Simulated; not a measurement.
# GaAs (F-43m): point defect (substitution) in a supercell in Python

What does a point defect do in GaAs (F-43m)? Aim: a point defect (substitution) in a supercell, for GaAs (F-43m), run from a script.

Computed with an electronic-structure code, driven from Python. Level of theory: DFT LDA, plane waves, PAW.

**1. Starting point**

Symmetry: F-43m, No. 216, cubic system. Conventional cell: a = 5.654 Å, b = 5.654 Å, c = 5.654 Å, α = 90.00°, β = 90.00°, γ = 90.00°. Around Ga (site symmetry -43m) lie 4 As at 2.45 Å. As (site symmetry -43m) is surrounded by 4 Ga at 2.45 Å.

No structure file is read: the coordinates are typed or built in the script.

**2. Script**

The input, gaas_defect.py:

```python
"""A substitution in a supercell of GaAs, against the perfect cell."""

import dft as az
import numpy as np


def main() -> None:
    gaas = (
        az.Lattice.of((0.0, 2.82685, 2.82685), (2.82685, 0.0, 2.82685), (2.82685, 2.82685, 0.0))
        .atom("Ga", (0.0, 0.0, 0.0))
        .atom("As", (0.25, 0.25, 0.25))
    )
    host = gaas.supercell(2)
    defective = host.substitution("Zn", at=(0.0, 0.0, 0.0), replaces="Ga")

    def prepare(structure):
        return (
            structure.calculation()
            .functional("lda")
            .pseudopotentials("paw")
            .kpoints(2, 2, 2)  # sampling of the Brillouin zone
            .occupations("fermi_dirac", width=0.05)
            .band_table()  # levels at the mesh points
        )


    perfect = prepare(host).run(threads=1).report
    model = (
        prepare(defective)
        .relax(force_tolerance=0.03, max_steps=40)
    )
    res = model.run(threads=1)
    r = res.report

    n_host, n_defect = len(perfect["lattice"]["sites"]), len(r["lattice"]["sites"])
    print(f"perfect cell: {n_host} atoms, F = {perfect['free_energy_ev']:.4f} eV")
    print(f"defect cell:  {n_defect} atoms, F = {r['free_energy_ev']:.4f} eV")
    # chemical potentials are still to be added to this difference
    print(f"difference {r['free_energy_ev'] - perfect['free_energy_ev']:.4f} eV (no chemical potentials)")

    for site in res.lattice.sites:
        print(f"{site.symbol:2s}", " ".join(f"{v:8.4f}" for v in site.position_ang))

    start = np.array([site.position for site in defective.resolved().sites])
    step = np.array([site.position_frac for site in res.lattice.sites]) - start
    moved = np.linalg.norm((step - np.round(step)) @ res.lattice.cell_ang, axis=1)
    print("relaxation by atom (A):", " ".join(f"{site.symbol}:{d:.3f}" for site, d in zip(res.lattice.sites, moved)))


if __name__ == "__main__":
    main()
```

**3. What the engine is handed**

The package turns the script's settings into the engine's input (first run):

```yaml
crystal:
  lattice:
    - [0.0, 2.82685, 2.82685]
    - [2.82685, 0.0, 2.82685]
    - [2.82685, 2.82685, 0.0]
  atoms:
    - { symbol: Ga, position: [0.0, 0.0, 0.0] }
    - { symbol: As, position: [0.25, 0.25, 0.25] }
  supercell: [2, 2, 2]
kpoints:
  mp_grid:
    grid: [2, 2, 2]
hamiltonian:
  xc: lda
  pseudopotentials:
    kind: paw
scf:
  occupations:
    method: fermi_dirac
    width: 0.05
output:
  eigenvalues: true
```

**4. Running it**

The run is started by

```
$ python gaas_defect.py
```

The program printed:

```text
DeckWarning: basis.ecutwfc = 420 eV, auto-derived from the records' recommended cutoffs: set by Ga (normal level)
DeckWarning: basis.ecutwfc = 420 eV, auto-derived from the records' recommended cutoffs: set by Zn (normal level)
perfect cell: 16 atoms, F = -67848.7907 eV
defect cell:  16 atoms, F = -67387.5929 eV
difference 461.1978 eV (no chemical potentials)
Zn   0.0000  -0.0000  -0.0000
As   1.3978   1.3978   1.3978
Ga   2.8268   2.8268   0.0280
As   4.2559   4.2559   1.3978
Ga   2.8268   0.0280   2.8268
As   4.2559   1.3978   4.2559
Ga   5.6257   2.8268   2.8268
As   7.0721   4.2353   4.2353
Ga   0.0280   2.8268   2.8268
As   1.3978   4.2559   4.2559
Ga   2.8268   5.6257   2.8268
As   4.2353   7.0721   4.2353
Ga   2.8268   2.8268   5.6257
As   4.2353   4.2353   7.0721
Ga   5.6537   5.6537   5.6537
As   7.0721   7.0721   7.0721
relaxation by atom (A): Zn:0.000 As:0.027 Ga:0.028 As:0.027 Ga:0.028 As:0.027 Ga:0.028 As:0.009 Ga:0.028 As:0.027 Ga:0.028 As:0.009 Ga:0.028 As:0.009 Ga:0.000 As:0.009
```

(Warnings from the package without file and line.)

Run time: 35 s. Hardware: 1 thread of Arm Neoverse V2, shared host; peak memory 0.75 GiB.

**5. What changed from run to run**

The engine's inputs for the other runs:

Run 2, against run 1:

```diff
@@ -9,0 +10,2 @@
+  defects:
+    - { substitution: { at: 0, symbol: Zn } }
@@ -20,0 +23,3 @@
+relax:
+  f_tol: 0.03
+  max_steps: 40
```

**6. What the script built**

Run 2 starts from these 16 atoms:

```xyz
16
Lattice="0.000 5.654 5.654 5.654 0.000 5.654 5.654 5.654 0.000" Properties=species:S:1:pos:R:3 pbc="T T T"
Zn    0.000    0.000    0.000
As    1.413    1.413    1.413
Ga    2.827    2.827    0.000
As    4.240    4.240    1.413
Ga    2.827    0.000    2.827
As    4.240    1.413    4.240
Ga    5.654    2.827    2.827
As    7.067    4.240    4.240
Ga    0.000    2.827    2.827
As    1.413    4.240    4.240
Ga    2.827    5.654    2.827
As    4.240    7.067    4.240
Ga    2.827    2.827    5.654
As    4.240    4.240    7.067
Ga    5.654    5.654    5.654
As    7.067    7.067    7.067
```

**7. Run by run**

From the records of these 2 runs:

```tsv
run	kind of run	system	energy (eV/atom)	SCF cycles in all	CPU time (s)
1	single point	GaAs (16 atoms)	-4240.5494	8	7.4
2	relaxation	ZnGa7As8 (16 atoms)	-4211.7246	16	27
```

Energies are free energies F = E - TS of the smeared occupations. Totals carry meaning only in balanced differences at one level of theory.

**8. Path of the relaxation of run 2**

The steps of the relaxation:

| step | energy from step 1 (eV/cell) | largest force component (eV/Å) |
| --- | --- | --- |
| 1 | 0.0000 | 0.2693 |
| 2 | -0.0374 | 0.0259 |
| 3 | -0.0374 | 0.0259 |

Step 1 is the start.

**9. What came out**

```
                             quantity         value
                        runs compared             2
     moves of the relaxation of run 2             1
               energy gained in run 2  2.3 meV/atom
last largest force component of run 2   0.0259 eV/Å
```

A formation energy would need chemical potentials for the atoms added or removed, which the two totals don't give. The cell is small, so the defect feels its images. Run 2: After 1 move the largest shift is 0.028 Å. The relaxation stopped at 0.026 eV/Å, so the energy gained is a lower bound and displacements are uncertain. The difference holds no chemical potentials. The supercell is small, so the defect meets its images and the energies aren't those of an isolated defect; a partly filled defect level may also lower its energy by spin or distortion. For a charged cell the difference holds no correction, alignment or term for the electrons' reservoir.
